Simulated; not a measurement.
# ScGa3: response to strain

Aim: deform ScGa3 (equal xx and yy strain of +1 %) and compute stress, forces and field gradients with LAPW, PAW and all-electron datasets made for the crystal.

Computed with an electronic-structure code (DFT LDA, scalar-relativistic, unless a step's input says otherwise).

### 1 The system as given

The structure is cubic, space group Pm-3m (No. 221). The conventional cell has a = 4.095 Å, b = 4.095 Å, c = 4.095 Å, α = 90.00°, β = 90.00°, γ = 90.00°. Sc (site symmetry m-3m) is surrounded by 12 Ga at 2.90 Å. Ga (site symmetry 4/mmm) is surrounded by 4 Sc at 2.90 Å and 8 Ga at 2.90 Å.

Coordinates:

```cif
data_structure
_symmetry_space_group_name_H-M 'Pm-3m'
_symmetry_Int_Tables_number 221
_cell_length_a 4.0950
_cell_length_b 4.0950
_cell_length_c 4.0950
_cell_angle_alpha 90.000
_cell_angle_beta 90.000
_cell_angle_gamma 90.000
_cell_volume 68.67
loop_
_atom_site_label
_atom_site_type_symbol
_atom_site_symmetry_multiplicity
_atom_site_Wyckoff_symbol
_atom_site_fract_x
_atom_site_fract_y
_atom_site_fract_z
_atom_site_occupancy
Sc1 Sc 1 a 0.00000 0.00000 0.00000 1
Ga1 Ga 3 c 0.00000 0.50000 0.50000 1
```

The file gives the conventional cell by its symmetry; the runs use the cell typed in the input.

Atoms are numbered in the order of the input: Sc1, Ga2, Ga3, Ga4.

### 2 The deformed structure

Space group Pm-3m before, P4/mmm after.

### 3 LAPW, all electrons

input.yaml reads:

```yaml
crystal:
  lattice:
    - [4.13595, 0.0, 0.0]
    - [0.0, 4.13595, 0.0]
    - [0.0, 0.0, 4.095]
  atoms:
    - { symbol: Sc, position: [0.0, 0.0, 0.0] }
    - { symbol: Ga, position: [0.0, 0.5, 0.5] }
    - { symbol: Ga, position: [0.5, 0.0, 0.5] }
    - { symbol: Ga, position: [0.5, 0.5, 0.0] }
kpoints:
  mp_grid: { grid: [9, 9, 9] }
  band_path:
    path:
      - [0.0, 0.0, 0.0]
      - [0.0, 0.5, 0.0]
      - [0.5, 0.5, 0.0]
      - [0.0, 0.0, 0.0]
      - [0.0, 0.0, 0.5]
      - [0.0, 0.5, 0.5]
      - [0.5, 0.5, 0.5]
      - [0.0, 0.0, 0.5]
      - [0.0, 0.5, 0.0]
    npoints: 5
scf:
  occupations: { method: fermi_dirac, width: 0.05 }
hamiltonian:
  xc: lda
  pseudopotentials: { kind: all_electron, lapw: { basis_error: 0.001 } }
output:
  forces: true
  stress: true
  eigenvalues: true
```

Launch:

```sh
> dft run input.yaml --threads 1 --pin off --max-ram 4096MiB --backend cpu --events-out ev --progress --plain --runs-dir out
```

The log of the run:

```text
LAPW: plane waves up to 7.444 Å⁻¹, error target 1.0e-3 eV per atom; small_component_spin mean_spin; Sc in spheres of 1.459 Å, 11 of its electrons in bands, Dirac shells []; Ga in spheres of 1.451 Å, 21 of its electrons in bands, Dirac shells []
Engine: dft
Pseudopotentials: kind: all_electron
Pseudopotential: Sc, LAPW, valence charge 11, Koelling and Harmon's equation, gaussian nucleus
Pseudopotential: Ga, LAPW, valence charge 21, Koelling and Harmon's equation, gaussian nucleus
Functional definition: SPW92
  exchange = slater_x
  correlation = pw_c
Crystal: 4 atoms, lattice volume = 70.049 Å³
Basis set: ecut = 211.14502150133114 eV, 461 PW (Γ), exchange–correlation at level 2
Bands: 45, of which v1, the nominal top of the filled ones, is band 37 counted from 1 (36 counted from 0)
Symmetry: 16 space group operations
Space group: P4/mmm (ITA 123), of the structure as read, at distance tolerance 4.1e-5 Å
k-points: 75 of 729
Non-local potential: Sc, projectors of the file, none
Non-local potential: Ga, projectors of the file, none
Initial density: superposition of atomic densities (chi_scale 0.1, normalization cell, long waves kept (reshape's long-wave potential 0.00 eV rms))
Initial wavefunctions: plane waves of lowest kinetic energy (no species holds an atomic orbital)
Functional: x = slater, c = lda
iter 1 solved again at ethr=3.70e-4 eV; its pass at ethr=1.00e-1 eV (dr2=2.74e-1 eV) is discarded
SCF iter   1: F=—  HF=-179223.116547 eV  |F-HF|=—  |Δ(HF+E_count)|=         —  Δρ=1.36e-2  dr2=2.75e-1  ethr=3.70e-4  ⟨swp⟩=2.4  Hψ=21778  notcnv=0
preconditioner: auto → Kerker (q_TF=auto, 2.753 Å⁻¹)  [metal: Δε(μ)=0.008 eV  Ē_g=16.195 eV  σ=0.050 eV  W_gap=0.04  n_scr=26 (ndim 8)  ℏωp=30.7 eV  f_vac=0.000  D(μ)=1.39/eV (n_scr^D=6)]
SCF iter   2: F=—  HF=-179222.863113 eV  |F-HF|=—  |Δ(HF+E_count)|=   2.53e-1  Δρ=8.40e-3  dr2=7.84e-2  ethr=3.70e-4  ⟨swp⟩=2.0  Hψ=10402  notcnv=0
SCF iter   3: F=—  HF=-179222.800127 eV  |F-HF|=—  |Δ(HF+E_count)|=   6.30e-2  Δρ=6.41e-3  dr2=6.22e-2  ethr=1.06e-4  ⟨swp⟩=2.0  Hψ=10061  notcnv=0
SCF iter   4: F=—  HF=-179222.783489 eV  |F-HF|=—  |Δ(HF+E_count)|=         —  Δρ=3.94e-3  dr2=2.00e-2  ethr=8.41e-5  ⟨swp⟩=2.0  Hψ=9994  notcnv=0
the basis was enlarged: its passes take 112.3 KiB over the memory plan, 1 of 1 planned eigensolver slots
SCF iter   5: F=—  HF=-179222.777375 eV  |F-HF|=—  |Δ(HF+E_count)|=   6.11e-3  Δρ=1.90e-3  dr2=7.01e-3  ethr=2.71e-5  ⟨swp⟩=2.0  Hψ=9840  notcnv=0
iter 6 solved again at ethr=5.65e-7 eV; its pass at ethr=9.47e-6 eV (dr2=4.18e-4 eV) is discarded
SCF iter   6: F=—  HF=-179222.774867 eV  |F-HF|=—  |Δ(HF+E_count)|=   2.51e-3  Δρ=5.39e-4  dr2=4.17e-4  ethr=5.65e-7  ⟨swp⟩=2.0  Hψ=16737  notcnv=0
SCF iter   7: F=—  HF=-179222.774764 eV  |F-HF|=—  |Δ(HF+E_count)|=   1.03e-4  Δρ=1.38e-4  dr2=1.15e-5  ethr=5.64e-7  ⟨swp⟩=2.8  Hψ=9903  notcnv=0
SCF iter   8: F=—  HF=-179222.774768 eV  |F-HF|=—  |Δ(HF+E_count)|=   4.02e-6  Δρ=5.21e-5  dr2=4.07e-6  ethr=1.55e-8  ⟨swp⟩=2.1  Hψ=9821  notcnv=0
SCF iter   9: F=—  HF=-179222.774767 eV  |F-HF|=—  |Δ(HF+E_count)|=   8.60e-7  Δρ=1.32e-5  dr2=3.27e-7  ethr=5.50e-9  ⟨swp⟩=2.0  Hψ=9812  notcnv=0
SCF iter  10: F=—  HF=-179222.774767 eV  |F-HF|=—  |Δ(HF+E_count)|=   2.92e-8  Δρ=6.61e-6  dr2=7.83e-8  ethr=4.42e-10  ⟨swp⟩=2.0  Hψ=9812  notcnv=0
SCF iter  11: F=-179222.774767 eV  HF=-179222.774767 eV  |F-HF|=1.25e-8  |Δ(HF+E_count)|=   1.32e-7  Δρ=2.81e-6  dr2=1.38e-8  ethr=1.06e-10  ⟨swp⟩=2.0  Hψ=9812  notcnv=0
SCF 1 converged in 11 iterations: F = -179222.774767 eV  dr2 = 1.38e-8
NSCF: frozen V_eff on 41 k-points
SCF converged after 11 iterations
Free energy (F): -179222.774767 eV
Harris-Foulkes:  -179222.774767 eV  (|F-HF|=1.25e-8)
Internal energy: -179222.765622 eV  (E = F + TS)
E sigma→0 (E₀):  -179222.770194 eV
Entropy (-TS):   -0.009145 eV (-2.286 meV/atom)
Fermi energy:    13.004087 eV
--- Per-component energies (eV) ---
  E_band       = -2347.628268
  E_kinetic    = 182436.438174
  E_xc         = -6964.535256
  E_electrostatic = -354694.668539  (all electrons and nuclei)
  E_smearing   = -0.009145  (= −TS)
  E_closure    = 0.000000  (closes the sum)
  E_atoms      = -179204.708716  (free atoms, spherical and without spin; not in F)
  Σ components = -179222.774767   (vs F -179222.774767, Δ=0.00e0)
  Basis errors (estimates in eV, not in F): energy 1.8e-4 per atom: plane waves 1.7e-4 (8.5e-5 summed), levels above the bands 8.2e-46, relativity 1.3e-9, radial functions 1.6e-5, core shells 1.2e-7; eigenvalues (radial functions only) 2.0e-6; not estimated: angular momenta, meshes, grids; target (lapw.basis_error) 1.0e-3; muffin-tin radii Sc 1.459 Å, Ga 1.451 Å
--- Forces (eV/Å), atoms counted from 1 ---
  atom   1  Sc     0.00000000     0.00000000     0.00000000
  atom   2  Ga     0.00000000     0.00000000     0.00000000
  atom   3  Ga     0.00000000     0.00000000     0.00000000
  atom   4  Ga     0.00000000    -0.00000000     0.00000000
  max |Σ_I F_I| component: 4.93e-31 eV/Å
--- Stress (GPa, compression-positive) ---
       -7.070068       0.000000       0.000000
        0.000000      -7.070068       0.000000
        0.000000       0.000000      -5.985513
  P = ⅓ Tr σ = -6.7085 GPa (-67.085 kbar)
--- Band table (eV; the first three rows and the last of 75) ---
  k-point 0: bands = ["-129.8115", "-129.8068", "-129.8065", "-81.0565", "-81.0516", "-81.0516", "-81.0184", "-81.0184", "-81.0138", "-81.0138", "-81.0138", "-81.0135", "-35.8889", "-14.8352", "-14.8352", "-14.8279", "-2.1123", "-2.0925", "-2.0925", "-2.0860", "-1.9653", "-1.9597", "-1.8377", "-1.8377", "-1.8372", "-1.7807", "-1.7775", "-1.6676", "-1.6601", "-1.6562", "-1.6562", "2.2239", "9.7296", "9.8592", "11.0995", "11.0995", "11.2295", "14.6593", "14.6851", "14.6851", "16.0615", "16.2637", "16.3049", "17.8761", "17.8761"]
  k-point 1: bands = ["-129.8115", "-129.8068", "-129.8065", "-81.0565", "-81.0516", "-81.0516", "-81.0184", "-81.0184", "-81.0138", "-81.0138", "-81.0138", "-81.0135", "-35.8887", "-14.8351", "-14.8351", "-14.8317", "-2.1021", "-2.0829", "-2.0812", "-2.0812", "-1.9563", "-1.9561", "-1.8401", "-1.8369", "-1.8369", "-1.7843", "-1.7804", "-1.6739", "-1.6704", "-1.6704", "-1.6601", "2.3379", "8.9930", "9.8245", "11.1386", "11.1386", "11.8889", "14.5909", "14.5909", "14.6711", "15.5734", "16.1650", "16.7154", "18.0341", "18.0341"]
  k-point 2: bands = ["-129.8115", "-129.8068", "-129.8065", "-81.0565", "-81.0515", "-81.0515", "-81.0185", "-81.0185", "-81.0138", "-81.0138", "-81.0138", "-81.0135", "-35.8883", "-14.8412", "-14.8347", "-14.8347", "-2.0746", "-2.0739", "-2.0484", "-2.0484", "-1.9473", "-1.9307", "-1.8478", "-1.8352", "-1.8352", "-1.8044", "-1.7799", "-1.7101", "-1.7101", "-1.6916", "-1.6601", "2.6768", "7.6529", "10.1100", "11.2340", "11.2340", "12.7694", "14.3695", "14.4340", "14.4340", "14.7013", "16.2274", "18.0177", "18.0441", "18.0441"]
  k-point 74: bands = ["-129.8115", "-129.8066", "-129.8066", "-81.0574", "-81.0519", "-81.0501", "-81.0189", "-81.0189", "-81.0152", "-81.0133", "-81.0133", "-81.0125", "-35.8857", "-14.8545", "-14.8543", "-14.8500", "-2.0186", "-2.0110", "-2.0064", "-2.0035", "-1.9448", "-1.9382", "-1.9313", "-1.8406", "-1.8313", "-1.8286", "-1.7999", "-1.7980", "-1.6855", "-1.6841", "-1.6752", "6.8080", "7.3609", "7.3755", "9.0871", "10.1608", "10.1749", "10.2005", "15.4011", "15.4196", "15.5284", "16.4562", "16.4888", "16.5844", "22.5529"]
```

Run time: 80 s. Hardware: 1 thread of Arm Neoverse V1, shared host; peak memory 0.63 GiB.

In short: pressure -6.71 GPa; no gap.

### 4 PAW on the default files

input.yaml reads:

```yaml
crystal:
  lattice:
    - [4.13595, 0.0, 0.0]
    - [0.0, 4.13595, 0.0]
    - [0.0, 0.0, 4.095]
  atoms:
    - { symbol: Sc, position: [0.0, 0.0, 0.0] }
    - { symbol: Ga, position: [0.0, 0.5, 0.5] }
    - { symbol: Ga, position: [0.5, 0.0, 0.5] }
    - { symbol: Ga, position: [0.5, 0.5, 0.0] }
kpoints:
  mp_grid: { grid: [9, 9, 9] }
scf:
  occupations: { method: fermi_dirac, width: 0.05 }
hamiltonian:
  xc: lda
  pseudopotentials: { kind: paw }
output:
  forces: true
  stress: true
  eigenvalues: true
  efg: { contact_densities: true }
```

Launch:

```sh
> dft run input.yaml --threads 1 --pin off --max-ram 4096MiB --backend cpu --events-out ev --progress --plain --runs-dir out
```

The log of the run:

```text
Engine: dft
Pseudopotentials: kind: paw
Pseudopotential: Sc, paw, valence charge 11, recommended cutoff 420 eV (normal)
Pseudopotential: Ga, paw, valence charge 13, recommended cutoff 420 eV (normal)
Functional definition: SPW92
  exchange = slater_x
  correlation = pw_c
Crystal: 4 atoms, lattice volume = 70.049 Å³
Basis set: ecut = 420 eV, 1357 PW (Γ)
Bands: 30, of which v1, the nominal top of the filled ones, is band 25 counted from 1 (24 counted from 0)
Symmetry: 16 space group operations
Space group: P4/mmm (ITA 123), of the structure as read, at distance tolerance 4.1e-5 Å
k-points: 75 of 729
Non-local potential: Sc, projectors of the file, l = 0: 3, l = 1: 2, l = 2: 3, l = 3: 1
Non-local potential: Ga, projectors of the file, l = 0: 2, l = 1: 2, l = 2: 3, l = 3: 1
PAW form: soft (Blöchl's): semilocal exchange-correlation on the pseudo side does not see the compensation charge
PAW frozen core: Sc, regenerated for the run's functional, and the local potential with it (the file was generated under x = pbe(κ = 0.804, μ = 0.2195149727645171), c = pbe(β = 0.06672455060314922))
PAW frozen core: Ga, regenerated for the run's functional, and the local potential with it (the file was generated under x = pbe(κ = 0.804, μ = 0.2195149727645171), c = pbe(β = 0.06672455060314922))
PAW one-centre angular grid: Sc, 590 points (default); XC on 64 Gauss nodes
PAW one-centre angular grid: Ga, 590 points (default); XC on 64 Gauss nodes
Initial density: superposition of atomic densities (neutral atoms: chi_scale 0, normalization atom), corrected by the library's trained network
Initial wavefunctions: pseudopotential atomic-orbital guess
Functional: x = slater, c = lda
SCF iter   1: F=—  HF=-13212.116872 eV  |F-HF|=—  |Δ(HF+E_count)|=         —  Δρ=6.47e-3  dr2=1.47e-2  ethr=1.77e-3  ⟨swp⟩=6.0  Hψ=9601  notcnv=0
preconditioner: auto → Kerker (q_TF=auto, 2.579 Å⁻¹)  [metal: Δε(μ)=0.049 eV  Ē_g=15.825 eV  σ=0.050 eV  W_gap=0.24  n_scr=18 (ndim 8)  ℏωp=30.7 eV  f_vac=0.000  D(μ)=1.00/eV (n_scr^D=6)]
SCF iter   2: F=—  HF=-13212.113920 eV  |F-HF|=—  |Δ(HF+E_count)|=   2.95e-3  Δρ=3.21e-3  dr2=5.64e-3  ethr=2.94e-5  ⟨swp⟩=3.0  Hψ=4839  notcnv=0  defer=6
SCF iter   3: F=—  HF=-13212.112883 eV  |F-HF|=—  |Δ(HF+E_count)|=   1.04e-3  Δρ=1.44e-3  dr2=1.41e-3  ethr=1.13e-5  ⟨swp⟩=2.5  Hψ=3767  notcnv=0  defer=6
SCF iter   4: F=—  HF=-13212.112402 eV  |F-HF|=—  |Δ(HF+E_count)|=   4.81e-4  Δρ=4.08e-4  dr2=1.62e-4  ethr=2.81e-6  ⟨swp⟩=2.0  Hψ=3791  notcnv=0  defer=6
SCF iter   5: F=—  HF=-13212.112340 eV  |F-HF|=—  |Δ(HF+E_count)|=   6.23e-5  Δρ=1.69e-4  dr2=2.40e-5  ethr=3.23e-7  ⟨swp⟩=2.0  Hψ=3813  notcnv=0  defer=6
SCF iter   6: F=—  HF=-13212.112332 eV  |F-HF|=—  |Δ(HF+E_count)|=   8.27e-6  Δρ=3.75e-5  dr2=1.16e-6  ethr=4.81e-8  ⟨swp⟩=2.0  Hψ=2691  notcnv=0  defer=6
SCF iter   7: F=-13212.112331 eV  HF=-13212.112331 eV  |F-HF|=2.42e-8  |Δ(HF+E_count)|=   1.91e-7  Δρ=7.15e-6  dr2=3.91e-8  ethr=2.00e-10  ⟨swp⟩=3.3  Hψ=8522  notcnv=0
SCF 1 converged in 7 iterations: F = -13212.112331 eV  dr2 = 3.91e-8
SCF converged after 7 iterations
Free energy (F): -13212.112331 eV
Harris-Foulkes:  -13212.112331 eV  (|F-HF|=2.42e-8)
Internal energy: -13212.103172 eV  (E = F + TS)
E sigma→0 (E₀):  -13212.107752 eV
Entropy (-TS):   -0.009160 eV (-2.290 meV/atom)
Fermi energy:    11.226895 eV
--- Per-component energies (eV) ---
  E_band       = -199.758878
  E_kinetic    = 611.404766
  E_local      = -5920.309753  (includes V_loc(G=0)·N_el)
  E_nonlocal   = 1359.994215
  E_hartree    = 2702.158495
  E_xc         = -312.860440
  E_vxc        = -308.337953  (∫ρ·V_xc dr)
  E_paw        = -6641.298381  (= ΣΔE_a)
  E_vpaw       = -1346.825601  (= ΣTr[D̂ρ^β])
  E_aug_tail   = -0.000401  (compensation charges beyond the density's cutoff)
  E_ewald      = -5016.682036
  E_core_change = 5.490362  (= ΣΔE_core)
  E_smearing   = -0.009160  (= −TS)
  E_closure    = -0.000000  (closes the sum)
  Σ components = -13212.112331   (vs F -13212.112331, Δ=0.00e0)
--- Forces (eV/Å), atoms counted from 1 ---
  atom   1  Sc     0.00000000     0.00000000     0.00000000
  atom   2  Ga     0.00000000     0.00000000     0.00000000
  atom   3  Ga    -0.00000000    -0.00000000     0.00000000
  atom   4  Ga     0.00000000     0.00000000     0.00000000
  max |Σ_I F_I| component: 6.73e-29 eV/Å
--- Stress (GPa, compression-positive) ---
       -7.098381       0.000000       0.000000
        0.000000      -7.098381       0.000000
        0.000000       0.000000      -6.013868
  P = ⅓ Tr σ = -6.7369 GPa (-67.369 kbar)
--- PAW observables at the nuclei: V_zz in 10²¹ V/m², potentials from the cell's mean, atoms counted from 1 ---
  atom   1  Sc V_zz =    -0.175308   η = 0.0000   by run symmetry: allowed
            electrostatic potential = -2371.706039 V   contact ρ = 48230.151054 e/Å³
  atom   2  Ga V_zz =    +6.542394   η = 0.0248   by run symmetry: allowed
            electrostatic potential = -4134.562776 V   contact ρ = 186483.254727 e/Å³
  atom   3  Ga V_zz =    +6.542394   η = 0.0248   by run symmetry: allowed
            electrostatic potential = -4134.562776 V   contact ρ = 186483.254727 e/Å³
  atom   4  Ga V_zz =    +6.281525   η = 0.0000   by run symmetry: allowed
            electrostatic potential = -4134.555653 V   contact ρ = 186483.081630 e/Å³
--- Band table (eV; the first three rows and the last of 75) ---
  k-point 0: bands = ["-37.6729", "-16.6232", "-16.6232", "-16.6158", "-3.9085", "-3.8878", "-3.8878", "-3.8812", "-3.7589", "-3.7534", "-3.6320", "-3.6320", "-3.6315", "-3.5776", "-3.5744", "-3.4620", "-3.4567", "-3.4528", "-3.4528", "0.4487", "7.9547", "8.0843", "9.3202", "9.3202", "9.4503", "12.8823", "12.9081", "12.9081", "14.2804", "14.4881"]
  k-point 1: bands = ["-37.6728", "-16.6230", "-16.6230", "-16.6196", "-3.8983", "-3.8782", "-3.8765", "-3.8765", "-3.7500", "-3.7498", "-3.6343", "-3.6311", "-3.6311", "-3.5811", "-3.5774", "-3.4682", "-3.4669", "-3.4669", "-3.4567", "0.5626", "7.2168", "8.0497", "9.3594", "9.3594", "10.1109", "12.8138", "12.8138", "12.8941", "13.7982", "14.3874"]
  k-point 2: bands = ["-37.6724", "-16.6291", "-16.6227", "-16.6227", "-3.8702", "-3.8700", "-3.8438", "-3.8438", "-3.7411", "-3.7244", "-3.6419", "-3.6295", "-3.6295", "-3.6012", "-3.5769", "-3.5065", "-3.5065", "-3.4858", "-3.4566", "0.9012", "5.8760", "8.3351", "9.4551", "9.4551", "10.9918", "12.5942", "12.6565", "12.6565", "12.9244", "14.4505"]
  k-point 74: bands = ["-37.6698", "-16.6425", "-16.6423", "-16.6379", "-3.8142", "-3.8068", "-3.8022", "-3.7972", "-3.7396", "-3.7330", "-3.7261", "-3.6373", "-3.6281", "-3.6253", "-3.5941", "-3.5921", "-3.4810", "-3.4795", "-3.4706", "5.0320", "5.5860", "5.6006", "7.3073", "8.3810", "8.3952", "8.4210", "13.6246", "13.6421", "13.7483", "14.6804"]
```

Run time: 12 s. Hardware: 1 thread of Arm Neoverse V1, shared host; peak memory 0.45 GiB.

This run gives: pressure -6.74 GPa; no gap; Vzz Sc1 -0.18 (η = 0.00), Ga2 6.54 (η = 0.02), Ga4 6.28 (η = 0.00) (10²¹ V/m²).

(Part 1 of 2 ends here.)
